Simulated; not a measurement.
**Sr2Mg(001) (I4/mmm bulk, slab 7 Å thick): relaxation and tunnelling images**

The task: relax Sr2Mg(001) (I4/mmm bulk, slab 7 Å thick) and compute the vacuum tail of its states by energy, as an STM tip samples it.

Program: an electronic-structure code. Level of theory: DFT PBEsol, scalar-relativistic, plane waves, PAW. These are calculated values, not measurements.

### 1 The structure to begin with

The structure is tetragonal, space group P4/nmm (No. 129). Conventional cell: a = 4.236 Å, b = 4.236 Å, c = 25.247 Å, α = 90.00°, β = 90.00°, γ = 90.00°. Mg (site symmetry 4mm) has 4 Sr at 3.63 Å as nearest neighbours. Sr (site symmetry 4mm) has 4 Mg at 3.63 Å as nearest neighbours.

Structure file:

```
CELL_PARAMETERS angstrom
4.23642 0.00000 0.00000
0.00000 4.23642 0.00000
0.00000 0.00000 25.24749
ATOMIC_POSITIONS crystal
Mg 0.50000 0.50000 0.35647
Sr 0.00000 0.00000 0.43798
Sr 0.50000 0.50000 0.56202
Mg 0.00000 0.00000 0.64353
```

Slab cut from the bulk at the bulk's listed lattice constants, lower half held.

### 2 Relaxing the atoms

input.yaml

```yaml
crystal:
  lattice:
    - [4.23641654, 0.0, 0.0]
    - [0.0, 4.23641654, 0.0]
    - [0.0, 0.0, 25.2474877123]
  atoms:
    - { symbol: Mg, position: [0.5, 0.5, 0.3564711112] }
    - { symbol: Sr, position: [0.0, 0.0, 0.4379760805] }
    - { symbol: Sr, position: [0.5, 0.5, 0.5620239195] }
    - { symbol: Mg, position: [0.0, 0.0, 0.6435288888] }
basis:
  ecutwfc: 420.0
  fft_grid_basis: typed
kpoints:
  mp_grid: { grid: [6, 6, 1] }
hamiltonian:
  xc: pbesol
  pseudopotentials: { kind: paw }
scf:
  occupations: { method: gaussian, width: 0.1 }
output:
  forces: true
  eigenvalues: true
efield:
  axis: 3
  dipole_correction: true
  ramp_width: 0.04
relax:
  adjacent_minimum: "off"
  f_tol: 0.04
  max_steps: 40
  constraints: [{ sites: [0, 1] }]
```

Started as:

```
dft run input.yaml --threads 1 --pin off --max-ram 2211MiB --backend cpu --events-out ev --progress --plain --runs-dir out
```

What it wrote:

```text
Warning: RAYON_NUM_THREADS=1 ignored (pool sized by the plan → 1); use --threads N
Engine: dft, aarch64-unknown-linux-gnu
Pseudopotentials: kind: paw
Pseudopotential: Mg, paw, valence charge 10, recommended cutoff 420 eV (normal), Mg.paw
Pseudopotential: Sr, paw, valence charge 10, recommended cutoff 420 eV (normal), Sr.paw
Functional definition: PBEsol
  exchange = pbesol_x
  correlation = pbesol_c
Crystal: 4 atoms, lattice volume = 453.122 Å³
Basis set: ecut = 420 eV, 8765 PW (Γ), exchange–correlation on 60×60×360 points (8 copies of the dense FFT grid, shifted against one another)
Bands: 24, of which v1, the nominal top of the filled ones, is band 20 counted from 1 (19 counted from 0)
Symmetry: 8 space group operations
k-points: 10 of 36
Non-local potential: Mg, projectors of the file, l = 0: 3, l = 1: 2, l = 2: 1
Non-local potential: Sr, projectors of the file, l = 0: 3, l = 1: 2, l = 2: 2
PAW form: soft (Blöchl's): semilocal exchange-correlation on the pseudo side does not see the compensation charge
PAW frozen core: Mg, regenerated for the run's functional, and the local potential with it (the file was generated under x = pbe(κ = 0.804, μ = 0.2195149727645171), c = pbe(β = 0.06672455060314922))
PAW frozen core: Sr, regenerated for the run's functional, and the local potential with it (the file was generated under x = pbe(κ = 0.804, μ = 0.2195149727645171), c = pbe(β = 0.06672455060314922))
PAW one-centre angular grid: Mg, 110 points (default); XC on 64 Gauss nodes
PAW one-centre angular grid: Sr, 110 points (default); XC on 64 Gauss nodes
Initial density: superposition of atomic densities (neutral atoms: chi_scale 0, normalization atom), corrected by the library's trained network
Initial wavefunctions: pseudopotential atomic-orbital guess
Functional: x = pbesol(κ = 0.804, μ = 0.12345679012345678), c = pbesol(β = 0.046)
SCF iter   1: F=—  HF=-10806.896033 eV  |F-HF|=—  |Δ(HF+E_count)|=         —  Δρ=1.48e-3  dr2=6.48e-2  ethr=1.77e-3  p=-0.000 e·Å  D=-1.53e-14 V/Å  ΔV_dip=0.00 eV  dr2_dipole=2.25e-8  V_vac-E_F(+/−)=3.22/3.22 eV  ⟨swp⟩=11.9  Hψ=1547  notcnv=0
efield: sawtooth ramp at fractional position 0.9800 (placed from the atoms, in the widest stretch of the axis that holds none; the zero of the levels goes with the place), width 0.0400; the density the first Hamiltonian is built on has a dipole p = -0.000 e·Å; the dipole correction subtracts the counter field D = -1.53e-14 V/Å, which shifts the + side's vacuum level by +0.00 eV against the − side's; the planar-averaged density in the ramp window peaks in size at 2.0e-6 e/Å³
preconditioner: auto → LDOS  [metal: Δε(μ)=0.076 eV  Ē_g=2.487 eV  σ=0.100 eV  W_gap=0.39  n_scr=50 (ndim 8)  ℏωp=4.9 eV  f_vac=0.550  D(μ)=4.33/eV (n_scr^D=10)  β→1.0]
SCF iter   2: F=—  HF=-10806.889092 eV  |F-HF|=—  |Δ(HF+E_count)|=   6.94e-3  Δρ=8.11e-4  dr2=8.11e-3  ethr=1.62e-4  p=-0.000 e·Å  D=-4.48e-6 V/Å  ΔV_dip=0.00 eV  dr2_dipole=2.64e-6  V_vac-E_F(+/−)=3.32/3.32 eV  ⟨swp⟩=2.9  Hψ=508  notcnv=0
SCF iter   3: F=—  HF=-10806.888450 eV  |F-HF|=—  |Δ(HF+E_count)|=   6.42e-4  Δρ=2.80e-4  dr2=1.21e-3  ethr=2.03e-5  p=-0.000 e·Å  D=-1.18e-5 V/Å  ΔV_dip=0.00 eV  dr2_dipole=1.60e-6  V_vac-E_F(+/−)=3.30/3.30 eV  ⟨swp⟩=2.7  Hψ=467  notcnv=0
SCF iter   4: F=—  HF=-10806.888275 eV  |F-HF|=—  |Δ(HF+E_count)|=   1.75e-4  Δρ=8.34e-5  dr2=4.53e-5  ethr=3.03e-6  p=0.000 e·Å  D=5.54e-6 V/Å  ΔV_dip=-0.00 eV  dr2_dipole=1.14e-7  V_vac-E_F(+/−)=3.30/3.30 eV  ⟨swp⟩=2.0  Hψ=320  notcnv=0
iter 5 did not close the SCF: its close was put off for the readings that it lacked (scf_convergence_deferred on its scf_iter line)
SCF iter   5: F=-10806.888272 eV  HF=-10806.888273 eV  |F-HF|=1.21e-6  |Δ(HF+E_count)|=   1.54e-6  Δρ=2.84e-5  dr2=3.76e-6  ethr=1.13e-7  p=-0.000 e·Å  D=-8.33e-7 V/Å  ΔV_dip=0.00 eV  dr2_dipole=5.10e-8  V_vac-E_F(+/−)=3.31/3.31 eV  ⟨swp⟩=2.0  Hψ=442  notcnv=0
SCF iter   6: F=-10806.888273 eV  HF=-10806.888273 eV  |F-HF|=5.37e-7  |Δ(HF+E_count)|=   2.04e-7  Δρ=6.79e-6  dr2=1.05e-6  ethr=9.40e-9  p=0.000 e·Å  D=6.83e-7 V/Å  ΔV_dip=-0.00 eV  dr2_dipole=5.55e-9  V_vac-E_F(+/−)=3.31/3.31 eV  ⟨swp⟩=5.5  Hψ=1094  notcnv=0
SCF 1 converged in 6 iterations: F = -10806.888273 eV  dr2 = 1.05e-6
relax step   1: F+E_penalty+E_count = -10806.88827267 eV  Δ(F+E_penalty+E_count) = +0.000e0 eV  max|allowed force component| = 1.133e-1 eV/Å  Δτ_max = 0.0000 Å  (6 SCF iters, dr2 threshold 4.00e-5 eV, accepted)
Initial density: handed on by an earlier stage of this run
Initial wavefunctions: those handed on with the density
iter 1 solved again at ethr=6.16e-4 eV; its pass at ethr=3.10e-3 eV (dr2=2.46e-1 eV) is discarded
SCF iter   1: F=—  HF=-10806.932894 eV  |F-HF|=—  |Δ(HF+E_count)|=         —  Δρ=1.66e-3  dr2=1.84e-1  ethr=6.16e-4  p=0.000 e·Å  D=6.03e-7 V/Å  ΔV_dip=-0.00 eV  dr2_dipole=2.20e-2  V_vac-E_F(+/−)=3.33/3.33 eV  ⟨swp⟩=1.0  Hψ=1209  notcnv=0
efield: sawtooth ramp at fractional position 0.9800 (handed on by an earlier solve), width 0.0400; the density the first Hamiltonian is built on has a dipole p = 0.000 e·Å; the dipole correction subtracts the counter field D = 6.03e-7 V/Å, which shifts the + side's vacuum level by -0.00 eV against the − side's; the planar-averaged density in the ramp window peaks in size at 2.7e-7 e/Å³
preconditioner: auto → LDOS  [insulator: Δε(μ)=0.195 eV  Ē_g=2.479 eV  σ=0.100 eV  W_gap=0.74  n_scr=50 (ndim 8)  ℏωp=4.9 eV  f_vac=0.555  D(μ)=3.09/eV (n_scr^D=8)  ε∞_Penn≈5.0  β→1.0]
SCF iter   2: F=—  HF=-10806.923231 eV  |F-HF|=—  |Δ(HF+E_count)|=   9.66e-3  Δρ=7.97e-4  dr2=1.01e-1  ethr=4.60e-4  p=0.007 e·Å  D=2.97e-3 V/Å  ΔV_dip=-0.07 eV  dr2_dipole=3.61e-2  V_vac-E_F(+/−)=3.22/3.30 eV  ⟨swp⟩=2.4  Hψ=304  notcnv=0
SCF iter   3: F=—  HF=-10806.919960 eV  |F-HF|=—  |Δ(HF+E_count)|=   3.27e-3  Δρ=2.76e-4  dr2=8.27e-3  ethr=2.52e-4  p=-0.002 e·Å  D=-6.16e-4 V/Å  ΔV_dip=0.02 eV  dr2_dipole=3.24e-3  V_vac-E_F(+/−)=3.31/3.30 eV  ⟨swp⟩=1.2  Hψ=243  notcnv=0
SCF iter   4: F=—  HF=-10806.919838 eV  |F-HF|=—  |Δ(HF+E_count)|=   1.22e-4  Δρ=1.07e-4  dr2=3.71e-4  ethr=2.07e-5  p=-0.001 e·Å  D=-4.84e-4 V/Å  ΔV_dip=0.01 eV  dr2_dipole=1.59e-5  V_vac-E_F(+/−)=3.33/3.31 eV  ⟨swp⟩=1.0  Hψ=240  notcnv=0
SCF iter   5: F=—  HF=-10806.919831 eV  |F-HF|=—  |Δ(HF+E_count)|=   7.31e-6  Δρ=3.13e-5  dr2=2.43e-5  ethr=9.29e-7  p=-0.002 e·Å  D=-6.23e-4 V/Å  ΔV_dip=0.02 eV  dr2_dipole=6.28e-6  V_vac-E_F(+/−)=3.33/3.31 eV  ⟨swp⟩=2.0  Hψ=269  notcnv=0
SCF iter   6: F=—  HF=-10806.919740 eV  |F-HF|=—  |Δ(HF+E_count)|=   9.08e-5  Δρ=6.77e-6  dr2=4.41e-7  ethr=6.07e-8  p=-0.002 e·Å  D=-6.47e-4 V/Å  ΔV_dip=0.02 eV  dr2_dipole=3.44e-8  V_vac-E_F(+/−)=3.33/3.31 eV  ⟨swp⟩=2.3  Hψ=308  notcnv=0
SCF iter   7: F=-10806.919740 eV  HF=-10806.919740 eV  |F-HF|=1.52e-8  |Δ(HF+E_count)|=   1.75e-7  Δρ=2.39e-6  dr2=3.98e-8  ethr=2.50e-10  p=-0.002 e·Å  D=-6.36e-4 V/Å  ΔV_dip=0.02 eV  dr2_dipole=8.29e-10  V_vac-E_F(+/−)=3.33/3.31 eV  ⟨swp⟩=8.7  Hψ=1198  notcnv=0
SCF 2 converged in 7 iterations: F = -10806.919740 eV  dr2 = 3.98e-8
relax step   2: F+E_penalty+E_count = -10806.91973988 eV  Δ(F+E_penalty+E_count) = -3.147e-2 eV  max|allowed force component| = 8.635e-2 eV/Å  Δτ_max = 0.1953 Å  (7 SCF iters, accepted)
iter 1 solved again at ethr=2.78e-4 eV; its pass at ethr=3.10e-3 eV (dr2=1.11e-1 eV) is discarded
SCF iter   1: F=—  HF=-10806.942544 eV  |F-HF|=—  |Δ(HF+E_count)|=         —  Δρ=1.34e-3  dr2=8.84e-2  ethr=2.78e-4  p=-0.002 e·Å  D=-6.36e-4 V/Å  ΔV_dip=0.02 eV  dr2_dipole=4.31e-3  V_vac-E_F(+/−)=3.34/3.33 eV  ⟨swp⟩=1.0  Hψ=1170  notcnv=0
efield: sawtooth ramp at fractional position 0.9800 (handed on by an earlier solve), width 0.0400; the density the first Hamiltonian is built on has a dipole p = -0.002 e·Å; the dipole correction subtracts the counter field D = -6.36e-4 V/Å, which shifts the + side's vacuum level by +0.02 eV against the − side's; the planar-averaged density in the ramp window peaks in size at 7.0e-7 e/Å³
preconditioner: auto → LDOS  [insulator: Δε(μ)=0.241 eV  Ē_g=2.500 eV  σ=0.100 eV  W_gap=0.74  n_scr=50 (ndim 8)  ℏωp=4.9 eV  f_vac=0.562  D(μ)=2.77/eV (n_scr^D=8)  ε∞_Penn≈4.9  β→1.0]
SCF iter   2: F=—  HF=-10806.937614 eV  |F-HF|=—  |Δ(HF+E_count)|=   4.93e-3  Δρ=5.85e-4  dr2=3.60e-2  ethr=2.21e-4  p=0.000 e·Å  D=1.87e-4 V/Å  ΔV_dip=-0.00 eV  dr2_dipole=8.00e-3  V_vac-E_F(+/−)=3.28/3.29 eV  ⟨swp⟩=2.2  Hψ=298  notcnv=0
SCF iter   3: F=—  HF=-10806.935700 eV  |F-HF|=—  |Δ(HF+E_count)|=   1.91e-3  Δρ=2.11e-4  dr2=4.24e-3  ethr=9.00e-5  p=-0.005 e·Å  D=-2.17e-3 V/Å  ΔV_dip=0.05 eV  dr2_dipole=1.50e-3  V_vac-E_F(+/−)=3.36/3.31 eV  ⟨swp⟩=1.6  Hψ=256  notcnv=0
SCF iter   4: F=—  HF=-10806.935643 eV  |F-HF|=—  |Δ(HF+E_count)|=   5.67e-5  Δρ=8.38e-5  dr2=3.09e-4  ethr=1.06e-5  p=-0.005 e·Å  D=-2.08e-3 V/Å  ΔV_dip=0.05 eV  dr2_dipole=4.82e-6  V_vac-E_F(+/−)=3.37/3.32 eV  ⟨swp⟩=1.0  Hψ=240  notcnv=0
SCF iter   5: F=—  HF=-10806.935621 eV  |F-HF|=—  |Δ(HF+E_count)|=   2.18e-5  Δρ=2.37e-5  dr2=1.49e-5  ethr=7.72e-7  p=-0.005 e·Å  D=-2.19e-3 V/Å  ΔV_dip=0.06 eV  dr2_dipole=4.66e-6  V_vac-E_F(+/−)=3.37/3.31 eV  ⟨swp⟩=1.9  Hψ=266  notcnv=0
SCF iter   6: F=—  HF=-10806.935529 eV  |F-HF|=—  |Δ(HF+E_count)|=   9.26e-5  Δρ=5.27e-6  dr2=2.89e-7  ethr=3.74e-8  p=-0.005 e·Å  D=-2.19e-3 V/Å  ΔV_dip=0.06 eV  dr2_dipole=3.32e-8  V_vac-E_F(+/−)=3.37/3.31 eV  ⟨swp⟩=1.9  Hψ=262  notcnv=0
SCF iter   7: F=-10806.935529 eV  HF=-10806.935529 eV  |F-HF|=4.42e-9  |Δ(HF+E_count)|=   1.71e-7  Δρ=1.38e-6  dr2=1.25e-8  ethr=2.50e-10  p=-0.005 e·Å  D=-2.18e-3 V/Å  ΔV_dip=0.05 eV  dr2_dipole=1.09e-12  V_vac-E_F(+/−)=3.37/3.31 eV  ⟨swp⟩=8.6  Hψ=1168  notcnv=0
SCF 3 converged in 7 iterations: F = -10806.935529 eV  dr2 = 1.25e-8
relax step   3: F+E_penalty+E_count = -10806.93552898 eV  Δ(F+E_penalty+E_count) = -1.579e-2 eV  max|allowed force component| = 3.795e-2 eV/Å  Δτ_max = 0.1944 Å  (7 SCF iters, accepted)
SCF iter   1: F=—  HF=-10806.939631 eV  |F-HF|=—  |Δ(HF+E_count)|=         —  Δρ=8.23e-4  dr2=3.46e-2  ethr=8.90e-4  p=-0.005 e·Å  D=-2.18e-3 V/Å  ΔV_dip=0.05 eV  dr2_dipole=3.39e-3  V_vac-E_F(+/−)=3.38/3.32 eV  ⟨swp⟩=5.9  Hψ=795  notcnv=0
efield: sawtooth ramp at fractional position 0.9800 (handed on by an earlier solve), width 0.0400; the density the first Hamiltonian is built on has a dipole p = -0.005 e·Å; the dipole correction subtracts the counter field D = -2.18e-3 V/Å, which shifts the + side's vacuum level by +0.05 eV against the − side's; the planar-averaged density in the ramp window peaks in size at 9.5e-8 e/Å³
preconditioner: auto → LDOS  [insulator: Δε(μ)=0.254 eV  Ē_g=2.516 eV  σ=0.100 eV  W_gap=0.72  n_scr=50 (ndim 8)  ℏωp=4.9 eV  f_vac=0.567  D(μ)=2.63/eV (n_scr^D=8)  ε∞_Penn≈4.8  β→1.0]
SCF iter   2: F=—  HF=-10806.939868 eV  |F-HF|=—  |Δ(HF+E_count)|=   2.38e-4  Δρ=5.19e-4  dr2=3.76e-2  ethr=8.66e-5  p=-0.004 e·Å  D=-1.65e-3 V/Å  ΔV_dip=0.04 eV  dr2_dipole=1.10e-2  V_vac-E_F(+/−)=3.34/3.30 eV  ⟨swp⟩=1.8  Hψ=334  notcnv=0
SCF iter   3: F=—  HF=-10806.938271 eV  |F-HF|=—  |Δ(HF+E_count)|=   1.60e-3  Δρ=1.58e-4  dr2=2.59e-3  ethr=8.66e-5  p=-0.009 e·Å  D=-3.72e-3 V/Å  ΔV_dip=0.09 eV  dr2_dipole=9.93e-4  V_vac-E_F(+/−)=3.40/3.30 eV  ⟨swp⟩=1.4  Hψ=245  notcnv=0
SCF iter   4: F=—  HF=-10806.938237 eV  |F-HF|=—  |Δ(HF+E_count)|=   3.39e-5  Δρ=5.84e-5  dr2=1.56e-4  ethr=6.48e-6  p=-0.009 e·Å  D=-3.44e-3 V/Å  ΔV_dip=0.09 eV  dr2_dipole=4.06e-6  V_vac-E_F(+/−)=3.40/3.31 eV  ⟨swp⟩=1.0  Hψ=240  notcnv=0
SCF iter   5: F=—  HF=-10806.938235 eV  |F-HF|=—  |Δ(HF+E_count)|=   2.24e-6  Δρ=2.08e-5  dr2=3.33e-5  ethr=3.90e-7  p=-0.009 e·Å  D=-3.51e-3 V/Å  ΔV_dip=0.09 eV  dr2_dipole=1.16e-5  V_vac-E_F(+/−)=3.40/3.31 eV  ⟨swp⟩=2.0  Hψ=272  notcnv=0
SCF iter   6: F=—  HF=-10806.938137 eV  |F-HF|=—  |Δ(HF+E_count)|=   9.82e-5  Δρ=5.92e-6  dr2=3.96e-6  ethr=8.33e-8  p=-0.009 e·Å  D=-3.52e-3 V/Å  ΔV_dip=0.09 eV  dr2_dipole=1.58e-6  V_vac-E_F(+/−)=3.40/3.31 eV  ⟨swp⟩=1.0  Hψ=240  notcnv=0
SCF iter   7: F=-10806.938137 eV  HF=-10806.938137 eV  |F-HF|=2.11e-8  |Δ(HF+E_count)|=   2.53e-8  Δρ=1.04e-6  dr2=2.77e-8  ethr=2.50e-10  p=-0.009 e·Å  D=-3.50e-3 V/Å  ΔV_dip=0.09 eV  dr2_dipole=5.86e-9  V_vac-E_F(+/−)=3.40/3.31 eV  ⟨swp⟩=6.8  Hψ=1233  notcnv=0
SCF 4 converged in 7 iterations: F = -10806.938137 eV  dr2 = 2.77e-8
relax step   4: F+E_penalty+E_count = -10806.93813705 eV  Δ(F+E_penalty+E_count) = -2.608e-3 eV  max|allowed force component| = 4.212e-3 eV/Å  Δτ_max = 0.1275 Å  (7 SCF iters, accepted)
SCF converged after 7 iterations
Free energy (F): -10806.938137 eV
Harris-Foulkes:  -10806.938137 eV  (|F-HF|=2.11e-8)
Internal energy: -10806.925424 eV  (E = F + TS)
E sigma→0 (E₀):  -10806.931780 eV
Entropy (-TS):   -0.012713 eV (-3.178 meV/atom)
Fermi energy:    -0.374698 eV
Dipole field:    D = -0.003430 V/Å  (p = -0.008590 e·Å, saw-weighted, corrected)
Work function:   Φ+ = 3.4001 eV   Φ− = 3.3135 eV
Levels:          The Fermi level and band energies are counted from a zero that moves with the ramp; work functions are not
--- Per-component energies (eV) ---
  E_band       = -1218.382957
  E_kinetic    = 630.833173
  E_local      = -19127.604255  (includes V_loc(G=0)·N_el)
  E_nonlocal   = 602.670733
  E_hartree    = 8601.581004
  E_xc         = -392.486332
  E_vxc        = -386.621622  (∫ρ·V_xc dr)
  E_paw        = -5853.411227  (= ΣΔE_a)
  E_vpaw       = -140.794963  (= ΣTr[D̂ρ^β])
  E_aug_tail   = -0.000007  (compensation charges beyond the density's cutoff)
  E_efield     = 0.000015  (sawtooth field / dipole correction)
  E_vefield    = -0.030366  (∫n·V_field dr)
  E_ewald      = 4731.105053
  E_core_change = 0.386419  (= ΣΔE_core)
  E_smearing   = -0.012713  (= −TS)
  E_closure    = -0.000000  (closes the sum)
  Σ components = -10806.938137   (vs F -10806.938137, Δ=0.00e0)
--- Forces (eV/Å), atoms counted from 1 ---
  atom   1  Mg     0.00000000     0.00000000     0.12692989
  atom   2  Sr    -0.00000000     0.00000000    -0.13099411
  atom   3  Sr    -0.00000000     0.00000000    -0.00016584
  atom   4  Mg     0.00000000     0.00000000     0.00421204
  max |Σ_I F_I| component: 1.80e-5 eV/Å
--- Band table (eV; the first three rows and the last of 10) ---
  k-point 0: bands = ["-76.8509", "-76.7553", "-43.8047", "-43.7907", "-43.7907", "-43.7082", "-43.6959", "-43.6959", "-36.6114", "-36.5355", "-18.6885", "-18.5875", "-18.5875", "-18.5400", "-18.4930", "-18.4930", "-4.5872", "-4.0387", "-2.0116", "-1.0420", "0.1381", "1.2393", "1.2544", "1.7222"]
  k-point 1: bands = ["-76.8509", "-76.7553", "-43.8047", "-43.7908", "-43.7907", "-43.7082", "-43.6960", "-43.6959", "-36.6098", "-36.5344", "-18.6841", "-18.6282", "-18.5820", "-18.5341", "-18.5178", "-18.4931", "-4.3105", "-3.8176", "-1.8352", "-0.7926", "0.0549", "0.6690", "1.3560", "1.4712"]
  k-point 2: bands = ["-76.8509", "-76.7553", "-43.8047", "-43.7910", "-43.7907", "-43.7081", "-43.6962", "-43.6958", "-36.6065", "-36.5322", "-18.6969", "-18.6823", "-18.5702", "-18.5619", "-18.5320", "-18.4940", "-3.5402", "-3.2073", "-1.5393", "-0.8419", "-0.2860", "-0.0945", "0.5536", "1.5333"]
  k-point 9: bands = ["-76.8509", "-76.7553", "-43.8047", "-43.7911", "-43.7911", "-43.7081", "-43.6962", "-43.6962", "-36.5995", "-36.5257", "-18.7079", "-18.7079", "-18.6187", "-18.5868", "-18.5868", "-18.5568", "-1.9030", "-1.8169", "-0.3388", "-0.3388", "-0.3225", "-0.3225", "0.3720", "0.3720"]
--- Relaxed structure (4 steps of the walk, 4 accepted, 0 SCFs on fresh bases) ---
  F+E_penalty+E_count = -10806.93813705 eV   max|allowed force component| = 4.212e-3 eV/Å
  atoms:
    - { symbol: Mg, position: [0.5, 0.5, 0.3564711112000001] }
    - { symbol: Sr, position: [0.0, 0.0, 0.43797608050000003] }
    - { symbol: Sr, position: [0.5, 0.5, 0.5474126845511291] }
    - { symbol: Mg, position: [-2.3718397706646748e-17, 0.0, 0.623044757358298] }
```

It took 66 s on 1 thread of Arm Neoverse N1, shared host; peak memory 0.49 GiB.

Step by step:

| step | E - E(step 1) (eV/cell) | largest force component (eV/Å) |
| --- | --- | --- |
| 1 | 0.0000 | 0.1133 |
| 2 | -0.0315 | 0.0863 |
| 3 | -0.0473 | 0.0379 |
| 4 | -0.0499 | 0.0042 |

Step 1 is the start.

A dipole layer in the vacuum cancels the field that periodic copies would set up if the slab's two faces differ.

Atoms 1, 2, counted from 1, stay fixed.

From the log: work function 3.40 eV (top face), 3.31 eV (bottom face); dipole along +c -0.009 e·Å per cell.

[end of part 1 of 2]
